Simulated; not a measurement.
Mn3Si under changes of volume

One of the cells (11.709 Å³/atom); the others are scaled copies at fixed shape and fractional positions:

```xyz
4
Lattice="0.0000 2.8610 2.8610 2.8610 0.0000 2.8610 2.8610 2.8610 0.0000" Properties=species:S:1:pos:R:3 pbc="T T T"
Mn    4.2915    4.2915    4.2915
Mn    1.4305    1.4305    1.4305
Mn    2.8610    2.8610    2.8610
Si    0.0000    0.0000    0.0000
```

| Item | Value |
| --- | --- |
| Program | unnamed code |
| Functional | PBE |
| Potentials or basis | built-in PAW |
| Cutoff | 420 eV (not typed: the program's choice for these potentials) |
| k mesh | 8 × 8 × 8 |
| Occupations | fermi-dirac, width 0.05 eV |
| Spin | collinear spin, ferromagnetic start |
| Starting moments | [4.0, 4.0, 4.0, 0.0] μB |

```tsv
volume (Å³/atom)	energy over the lowest point (meV/atom)	pressure (GPa)	moment (μB per cell)
11.007	?	?	?
11.241	0.00	-0.3	1.02
11.475	3.25	-4.4	1.01
11.709	12.31	-8.1	1.01
11.943	26.56	-11.4	1.00
12.177	45.41	-14.3	1.00
12.412	68.29	-16.9	1.00
```

What does the run at 11.007 Å³/atom give?

Energy over the lowest point 3.21 meV/atom; pressure 4.3 GPa; moment 1.02 μB per cell.

Worked out: A Birch-Murnaghan fit of order 3 (a polynomial in V^(-2/3)) to the other rows has its minimum at 11.24 Å³/atom, just outside them, with B0 = V·E''(V) = 219 GPa and B' = 5.1. It gives 3.44 meV/atom at 11.007 Å³/atom, against the run's 3.21, and -dE/dV = 4.8 GPa, against 4.3. 

Energies are extrapolated to zero smearing.

Caveats: the starting moments weren't kept.

Time and hardware: 7 timed runs behind this (PBE single point; inputs of 4 atoms) needed 9.1 to 12 s of wall time each (median 11 s), on one thread of Intel Xeon at 2.3 GHz. Launch command: `dft run input.yaml --threads 1 --pin off --max-ram 3584MiB --backend cpu --events-out ev --progress --plain --runs-dir out`. The hosts were shared, and the program was a development build.
